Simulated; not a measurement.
# Ga2I3: one candidate structure, part 4 of 4

Where does Ga2I3 go from the start given, structure listed in a database for this formula (P2_1/c, No. 14)?

DFT PBE, scalar-relativistic, plane waves, PAW. The steps go on from the part before.

**5. Changing settings: mp_grid.grid [6, 6, 3]**

File input.yaml:

```yaml
crystal:
  lattice:
    - [8.0155329873, 0.0, 0.2129487495]
    - [0.0, 8.5317721251, 0.0]
    - [-7.3029305994, 0.0, 12.5680230472]
  atoms:
    - { symbol: Ga, position: [0.1248549307, 0.4128220539, 0.5622727886] }
    - { symbol: Ga, position: [0.7065783366, 0.0804892842, 0.1838879318] }
    - { symbol: Ga, position: [0.2934216634, 0.5804892842, 0.3161120682] }
    - { symbol: Ga, position: [0.1248549307, 0.0871779461, 0.0622727886] }
    - { symbol: Ga, position: [0.8751450693, 0.9128220539, 0.9377272114] }
    - { symbol: Ga, position: [0.2934216634, 0.9195107158, 0.8161120682] }
    - { symbol: Ga, position: [0.7065783366, 0.4195107158, 0.6838879318] }
    - { symbol: Ga, position: [0.8751450693, 0.5871779461, 0.4377272114] }
    - { symbol: I, position: [0.3805114219, 0.9449710953, 0.234238481] }
    - { symbol: I, position: [0.6194885781, 0.4449710953, 0.265761519] }
    - { symbol: I, position: [0.6732329745, 0.7108056999, 0.5219986278] }
    - { symbol: I, position: [0.6732329745, 0.7891943001, 0.0219986278] }
    - { symbol: I, position: [0.3805114219, 0.5550289047, 0.734238481] }
    - { symbol: I, position: [0.9835589194, 0.3209701872, 0.1207883756] }
    - { symbol: I, position: [0.6194885781, 0.0550289047, 0.765761519] }
    - { symbol: I, position: [0.0164410806, 0.8209701872, 0.3792116244] }
    - { symbol: I, position: [0.9835589194, 0.1790298128, 0.6207883756] }
    - { symbol: I, position: [0.3267670255, 0.2891943001, 0.4780013722] }
    - { symbol: I, position: [0.3267670255, 0.2108056999, 0.9780013722] }
    - { symbol: I, position: [0.0164410806, 0.6790298128, 0.8792116244] }
basis:
  ecutwfc: 420
kpoints:
  mp_grid: { grid: [6, 6, 3] }
hamiltonian:
  xc: pbe
scf:
  occupations: { method: gaussian, width: 0.02 }
output:
  forces: true
  eigenvalues: true
  stress: true
relax:
  adjacent_minimum: "off"
  f_tol: 0.01
  max_steps: 80
  cell: { stress_tol: 0.05 }
```

The run is started by

```bash
$ dft run input.yaml --threads 4 --pin off --max-ram 10240MiB --backend cpu --events-out ev --progress --plain --runs-dir out
```

Output:

```text
Warning: RAYON_NUM_THREADS=4 ignored (pool sized by the plan → 4); use --threads N
Engine: dft, x86_64-unknown-linux-gnu
Pseudopotentials: kind: paw
Pseudopotential: Ga, paw, valence charge 13, recommended cutoff 420 eV (normal), Ga.paw
Pseudopotential: I, paw, valence charge 17, recommended cutoff 420 eV (normal), I.paw
Functional definition: PBE
  parameter kappa = 0.804
  parameter beta = 0.06672455060314922
  exchange = pbe_x(kappa = kappa, mu = beta*pi^2/3)
  correlation = pbe_c(beta = beta)
Crystal: 20 atoms, lattice volume = 872.754 Å³
Basis set: ecut = 420 eV, 17073 PW (Γ), exchange–correlation on 108×120×200 points (8 copies of the dense FFT grid, shifted against one another)
Bands: 185, of which v1, the nominal top of the filled ones, is band 154 counted from 1 (153 counted from 0)
Symmetry: 4 space group operations
Space group: P21/c (ITA 14), of the structure as read, at distance tolerance 9.6e-5 Å
k-points: 40 of 108
Non-local potential: Ga, projectors of the file, l = 0: 2, l = 1: 2, l = 2: 3, l = 3: 1
Non-local potential: I, projectors of the file, l = 0: 2, l = 1: 2, l = 2: 2, l = 3: 2
PAW form: soft (Blöchl's): semilocal exchange-correlation on the pseudo side does not see the compensation charge
PAW one-centre angular grid: Ga, 590 points (default); XC on 64 Gauss nodes
PAW one-centre angular grid: I, 590 points (default); XC on 64 Gauss nodes
Initial density: superposition of atomic densities (neutral atoms: chi_scale 0, normalization atom), corrected by the library's trained network
Initial wavefunctions: pseudopotential atomic-orbital guess
Functional: x = pbe(κ = 0.804, μ = 0.2195149727645171), c = pbe(β = 0.06672455060314922)
SCF iter   1: F=—  HF=-120428.069681 eV  |F-HF|=—  |Δ(HF+E_count)|=         —  Δρ=1.76e-3  dr2=4.43e-2  ethr=1.77e-3  ⟨swp⟩=6.2  Hψ=27894  notcnv=0  defer=411
preconditioner: auto → Resta (q_TF=auto, 2.294 Å⁻¹)  ε∞=2.8  [insulator: Δε(μ)=2.099 eV  Ē_g=13.012 eV  σ=0.020 eV  W_gap=1.00  n_scr=174 (ndim 8)  ℏωp=17.2 eV  f_vac=0.226  D(μ)=0.00/eV (n_scr^D=0)  ε∞_Penn≈2.8]
SCF iter   2: F=—  HF=-120428.055131 eV  |F-HF|=—  |Δ(HF+E_count)|=   1.46e-2  Δρ=8.46e-4  dr2=9.79e-3  ethr=1.44e-5  ⟨swp⟩=2.8  Hψ=14979  notcnv=0  defer=1010
SCF iter   3: F=—  HF=-120428.055768 eV  |F-HF|=—  |Δ(HF+E_count)|=   6.37e-4  Δρ=3.19e-4  dr2=9.52e-4  ethr=3.18e-6  ⟨swp⟩=2.4  Hψ=12809  notcnv=0  defer=1010
SCF iter   4: F=—  HF=-120428.055891 eV  |F-HF|=—  |Δ(HF+E_count)|=   1.23e-4  Δρ=1.15e-4  dr2=1.65e-4  ethr=3.09e-7  ⟨swp⟩=2.0  Hψ=12550  notcnv=0  defer=1010
SCF iter   5: F=—  HF=-120428.056074 eV  |F-HF|=—  |Δ(HF+E_count)|=   1.82e-4  Δρ=5.14e-5  dr2=2.47e-5  ethr=5.36e-8  ⟨swp⟩=2.0  Hψ=12550  notcnv=0  defer=1010
SCF iter   6: F=—  HF=-120428.056114 eV  |F-HF|=—  |Δ(HF+E_count)|=   4.04e-5  Δρ=2.33e-5  dr2=4.27e-6  ethr=8.03e-9  ⟨swp⟩=2.0  Hψ=10223  notcnv=0  defer=1010
SCF iter   7: F=—  HF=-120428.056119 eV  |F-HF|=—  |Δ(HF+E_count)|=   4.78e-6  Δρ=6.79e-6  dr2=6.59e-7  ethr=1.39e-9  ⟨swp⟩=2.0  Hψ=10176  notcnv=0  defer=1010
SCF iter   8: F=-120428.056120 eV  HF=-120428.056120 eV  |F-HF|=9.90e-8  |Δ(HF+E_count)|=   1.22e-6  Δρ=1.97e-6  dr2=5.00e-8  ethr=3.25e-11  ⟨swp⟩=13.1  Hψ=42862  notcnv=0
SCF 1 converged in 8 iterations: F = -120428.056120 eV  dr2 = 5.00e-8
relax step   1: F+E_penalty+E_count = -120428.05612035 eV  Δ(F+E_penalty+E_count) = +0.000e0 eV  max|allowed force component| = 5.356e-3 eV/Å  Δτ_max = 0.0000 Å  P = +0.007 GPa  Ω = 872.754 Å³  (8 SCF iters, dr2 threshold 1.00e-7 eV, accepted)
Initial density: handed on by an earlier stage of this run
Initial wavefunctions: pseudopotential atomic-orbital guess (no wavefunctions were taken with the density)
iter 1 solved again at ethr=3.04e-7 eV; its pass at ethr=3.10e-3 eV (dr2=9.35e-4 eV) is discarded
SCF iter   1: F=—  HF=-120428.056088 eV  |F-HF|=—  |Δ(HF+E_count)|=         —  Δρ=2.17e-6  dr2=6.87e-8  ethr=3.04e-7  ⟨swp⟩=5.8  Hψ=49567  notcnv=0  defer=1
eigensolver tolerance schedule: the retry pair's looser diagonalisation over-reported the residual by 13614.19 of it (diagonalisation noise at an unbounded share of the residual, at the tolerance the schedule requests for it); recorded, not acted on — ethr = c·dr2/N_el stays at c = 1.0e-1
preconditioner: auto → Resta (q_TF=auto, 2.294 Å⁻¹)  ε∞=2.8  [insulator: Δε(μ)=2.078 eV  Ē_g=13.022 eV  σ=0.020 eV  W_gap=1.00  n_scr=174 (ndim 8)  ℏωp=17.2 eV  f_vac=0.223  D(μ)=0.00/eV (n_scr^D=0)  ε∞_Penn≈2.8]
SCF iter   2: F=—  HF=-120428.056120 eV  |F-HF|=—  |Δ(HF+E_count)|=   3.28e-5  Δρ=1.16e-6  dr2=2.22e-8  ethr=2.23e-11  ⟨swp⟩=4.0  Hψ=17495  notcnv=0
SCF iter   3: F=—  HF=-120428.056120 eV  |F-HF|=—  |Δ(HF+E_count)|=   3.62e-8  Δρ=6.89e-7  dr2=8.37e-9  ethr=7.21e-12  ⟨swp⟩=2.0  Hψ=8966  notcnv=0
SCF iter   4: F=—  HF=-120428.056120 eV  |F-HF|=—  |Δ(HF+E_count)|=   2.74e-8  Δρ=2.80e-7  dr2=8.18e-10  ethr=2.72e-12  ⟨swp⟩=2.0  Hψ=10360  notcnv=0
SCF iter   5: F=—  HF=-120428.056120 eV  |F-HF|=—  |Δ(HF+E_count)|=  1.89e-10  Δρ=1.34e-7  dr2=2.21e-10  ethr=1.00e-12  ⟨swp⟩=8.1  Hψ=32894  notcnv=0
SCF iter   6: F=-120428.056120 eV  HF=-120428.056120 eV  |F-HF|=5.82e-11  |Δ(HF+E_count)|=  4.37e-11  Δρ=5.32e-8  dr2=3.20e-11  ethr=1.00e-12  ⟨swp⟩=4.0  Hψ=22804  notcnv=0
SCF 2 converged in 6 iterations: F = -120428.056120 eV  dr2 = 3.20e-11
relax step   2: F+E_penalty+E_count = -120428.05612037 eV  Δ(F+E_penalty+E_count) = -2.675e-8 eV  max|allowed force component| = 5.330e-3 eV/Å  Δτ_max = 0.0000 Å  P = +0.007 GPa  Ω = 872.754 Å³  stress off target by 2.15e-2 GPa  SCF on the basis re-selected at this cell (its energy is not comparable with the rows above)  (6 SCF iters)
basis re-selected at this cell: Δ(F+E_penalty+E_count) = -2.675e-8 eV, ΔP = +0.000 GPa vs the last step (what re-selecting the basis moved, of the pressure what is left beyond the Pulay correction that the steps carried, after the strain that the cell walked since its last selection, with what the two solves' SCF thresholds leave and, on support functions, any second-order correction that the steps lacked; it is no measure of the basis error at this ecutwfc). This SCF's stress stands 2.15e-2 GPa from its target on what of the cell is left free (relax.cell.stress_tol is 5.00e-2 GPa) and its largest allowed force component is 5.33e-3 eV/Å (relax.f_tol is 1.00e-2 eV/Å): within both
SCF converged after 6 iterations
Free energy (F): -120428.056120 eV
Harris-Foulkes:  -120428.056120 eV  (|F-HF|=5.82e-11)
Internal energy: -120428.056120 eV  (E = F + TS)
E sigma→0 (E₀):  -120428.056120 eV
Fermi energy:    4.066926 eV
--- Per-component energies (eV) ---
  E_band       = -5950.081111
  E_kinetic    = 3163.788171
  E_local      = -47868.880115  (includes V_loc(G=0)·N_el)
  E_nonlocal   = 2285.816715
  E_hartree    = 23345.966700
  E_xc         = -2079.875099
  E_vxc        = -1990.102050  (∫ρ·V_xc dr)
  E_paw        = -73672.793227  (= ΣΔE_a)
  E_vpaw       = -8232.635927  (= ΣTr[D̂ρ^β])
  E_aug_tail   = -0.000959  (compensation charges beyond the density's cutoff)
  E_ewald      = -25602.078306
  E_smearing   = -0.000000  (= −TS)
  E_closure    = -0.000000  (closes the sum)
  Σ components = -120428.056120   (vs F -120428.056120, Δ=0.00e0)
--- Forces (eV/Å), atoms counted from 1 ---
  atom   1  Ga     0.00493135     0.00100054    -0.00152934
  atom   2  Ga    -0.00017533    -0.00305788    -0.00080022
  atom   3  Ga     0.00017533    -0.00305788     0.00080022
  atom   4  Ga     0.00493135    -0.00100054    -0.00152934
  atom   5  Ga    -0.00493135     0.00100054     0.00152934
  atom   6  Ga     0.00017533     0.00305788     0.00080022
  atom   7  Ga    -0.00017533     0.00305788    -0.00080022
  atom   8  Ga    -0.00493135    -0.00100054     0.00152934
  atom   9  I     -0.00019840     0.00239917    -0.00373193
  atom  10  I      0.00019840     0.00239917     0.00373193
  atom  11  I      0.00208194    -0.00533016    -0.00228779
  atom  12  I      0.00208194     0.00533016    -0.00228779
  atom  13  I     -0.00019840    -0.00239917    -0.00373193
  atom  14  I     -0.00305168     0.00527962     0.00136547
  atom  15  I      0.00019840    -0.00239917     0.00373193
  atom  16  I      0.00305168     0.00527962    -0.00136547
  atom  17  I     -0.00305168    -0.00527962     0.00136547
  atom  18  I     -0.00208194     0.00533016     0.00228779
  atom  19  I     -0.00208194    -0.00533016     0.00228779
  atom  20  I      0.00305168    -0.00527962    -0.00136547
  max |Σ_I F_I| component: 1.30e-18 eV/Å
--- Stress (GPa, compression-positive) ---
        0.002104      -0.000000       0.007191
       -0.000000      -0.000667      -0.000000
        0.007191      -0.000000       0.018835
  P = ⅓ Tr σ = 0.0068 GPa (0.068 kbar)
--- Band table (eV; the first three rows and the last of 40) ---
  k-point 0: bands = ["-41.2418", "-41.2418", "-41.2418", "-41.2418", "-41.2089", "-41.2089", "-41.2089", "-41.2089", "-41.1993", "-41.1993", "-41.1992", "-41.1992", "-41.1528", "-41.1528", "-41.1528", "-41.1528", "-41.1274", "-41.1274", "-41.1274", "-41.1274", "-41.1028", "-41.1028", "-41.1028", "-41.1028", "-41.1024", "-41.1024", "-41.1023", "-41.1023", "-41.0831", "-41.0831", "-41.0831", "-41.0831", "-41.0719", "-41.0719", "-41.0719", "-41.0719", "-41.0377", "-41.0377", "-41.0377", "-41.0377", "-41.0077", "-41.0077", "-41.0076", "-41.0076", "-40.9865", "-40.9865", "-40.9865", "-40.9865", "-40.9830", "-40.9830", "-40.9830", "-40.9830", "-40.8955", "-40.8955", "-40.8955", "-40.8955", "-40.8939", "-40.8939", "-40.8939", "-40.8939", "-11.4790", "-11.4790", "-11.3968", "-11.3966", "-11.3915", "-11.3915", "-11.3654", "-11.3648", "-11.3608", "-11.3605", "-11.3043", "-11.3043", "-11.3018", "-11.3018", "-11.1895", "-11.1894", "-11.1853", "-11.1851", "-11.0900", "-11.0899", "-10.8089", "-10.8084", "-10.8042", "-10.8029", "-10.8015", "-10.8012", "-10.8003", "-10.7995", "-10.7993", "-10.7986", "-10.7970", "-10.7965", "-10.7952", "-10.7950", "-10.7950", "-10.7948", "-10.7923", "-10.7922", "-10.7922", "-10.7921", "-9.1724", "-9.0058", "-8.9506", "-8.8398", "-8.6098", "-8.5936", "-8.5846", "-8.5410", "-8.5042", "-8.4976", "-8.4806", "-8.4622", "-3.2578", "-3.1720", "-1.9687", "-1.8188", "-1.5508", "-1.4193", "-1.0974", "-1.0001", "0.0791", "0.0818", "0.2429", "0.3167", "0.3601", "0.3785", "0.7952", "0.8284", "0.8483", "0.8940", "1.1169", "1.1412", "1.1818", "1.2758", "1.3762", "1.5396", "1.5464", "1.5597", "1.7545", "1.7587", "1.8283", "1.8594", "2.0112", "2.0454", "2.0558", "2.1260", "2.1283", "2.1932", "2.2938", "2.3632", "2.5425", "2.6426", "2.9310", "2.9863", "5.1966", "5.2595", "5.9223", "6.0149", "6.3707", "6.4559", "6.5437", "6.6163", "6.6542", "6.7296", "6.7819", "7.0522", "7.0733", "7.1914", "7.2492", "7.3900", "7.4978", "7.5736", "7.6863", "7.8311", "8.4054", "8.6330", "8.7757", "8.8643", "9.0275", "9.3102", "9.3389", "9.5747", "9.6937", "9.8153", "9.8549"]
[... 3 lines left out ...]
--- Relaxed structure (1 steps of the walk, 1 accepted, 1 SCFs on fresh bases) ---
  F+E_penalty+E_count = -120428.05612037 eV   max|allowed force component| = 5.330e-3 eV/Å   (the final SCF, on the basis selected at the relaxed cell)
  cell:  # Å, volume = 872.7538 Å³
    - [8.0155329873, 0.0, 0.2129487495]
    - [0.0, 8.5317721251, 0.0]
    - [-7.3029305994, 0.0, 12.5680230472]
  atoms:
    - { symbol: Ga, position: [0.12485493070000009, 0.4128220539, 0.5622727886] }
    - { symbol: Ga, position: [0.7065783366, 0.08048928419999998, 0.1838879318] }
    - { symbol: Ga, position: [0.2934216634, 0.5804892841999999, 0.3161120682] }
    - { symbol: Ga, position: [0.1248549307, 0.0871779461, 0.06227278859999999] }
    - { symbol: Ga, position: [0.8751450693, 0.9128220538999999, 0.9377272114] }
    - { symbol: Ga, position: [0.29342166340000014, 0.9195107158, 0.8161120682] }
    - { symbol: Ga, position: [0.7065783365999999, 0.41951071579999993, 0.6838879317999998] }
    - { symbol: Ga, position: [0.8751450692999999, 0.5871779461, 0.4377272113999999] }
    - { symbol: I, position: [0.3805114218999999, 0.9449710952999999, 0.234238481] }
    - { symbol: I, position: [0.6194885781, 0.44497109529999995, 0.265761519] }
    - { symbol: I, position: [0.6732329745, 0.7108056999, 0.5219986278] }
    - { symbol: I, position: [0.6732329744999999, 0.7891943000999999, 0.021998627799999997] }
    - { symbol: I, position: [0.3805114219000001, 0.5550289047, 0.734238481] }
    - { symbol: I, position: [0.9835589194, 0.3209701871999999, 0.1207883756] }
    - { symbol: I, position: [0.6194885781, 0.05502890469999999, 0.7657615189999999] }
    - { symbol: I, position: [0.016441080600000046, 0.8209701872, 0.3792116244] }
    - { symbol: I, position: [0.9835589193999998, 0.1790298128, 0.6207883755999999] }
    - { symbol: I, position: [0.3267670255, 0.2891943001, 0.4780013722] }
    - { symbol: I, position: [0.32676702550000014, 0.2108056999, 0.9780013721999999] }
    - { symbol: I, position: [0.016441080600000046, 0.6790298127999999, 0.8792116243999999] }
```

Run time: 2.5 min. Hardware: 4 threads of Intel Xeon 6975P-C (Granite Rapids), shared host; peak memory 5.8 GiB.

```csv
run,ending,energy change,pressure (GPa),gap (eV),force (eV/Å),cycles,time
step 4,converged,0,0.0,2.08,0.01,-,74 s
variant,converged,0.0 meV/atom,0.0,2.08,0.01,-,2.5 min
```

Changing the k-point mesh hardly moves the energy: 0.0 meV/atom.

**6. Results**

What follows sums up all 4 parts. Changes of volume or cell count from the first structure of part 1.

Formation energies count from the elements, computed with the same settings in runs not shown here.

```
                          quantity                                                                        value
                              cell  a = 8.018 Å, b = 8.532 Å, c = 14.536 Å, α = 90.00°, β = 118.64°, γ = 90.00°
                       space group                                                              P2_1/c (No. 14)
                            volume                                                                43.64 Å³/atom
                   gap on the mesh                                                                      2.08 eV
formation energy from the elements                                                               -0.450 eV/atom
```

The space group stayed P2_1/c, and from the first guess the volume went from 39.53 to 43.64 Å³/atom. With -0.45 eV/atom it lies under the elements, which doesn't yet make it stable against other compounds of them. Spin-orbit coupling is left out, which matters for the bands of I.

The gaps are Kohn-Sham values of a semilocal functional, not quasiparticle or optical gaps. Such gaps usually fall short of the measured ones; spin-orbit coupling, left out here, narrows gaps with I, so the two errors partly cancel.
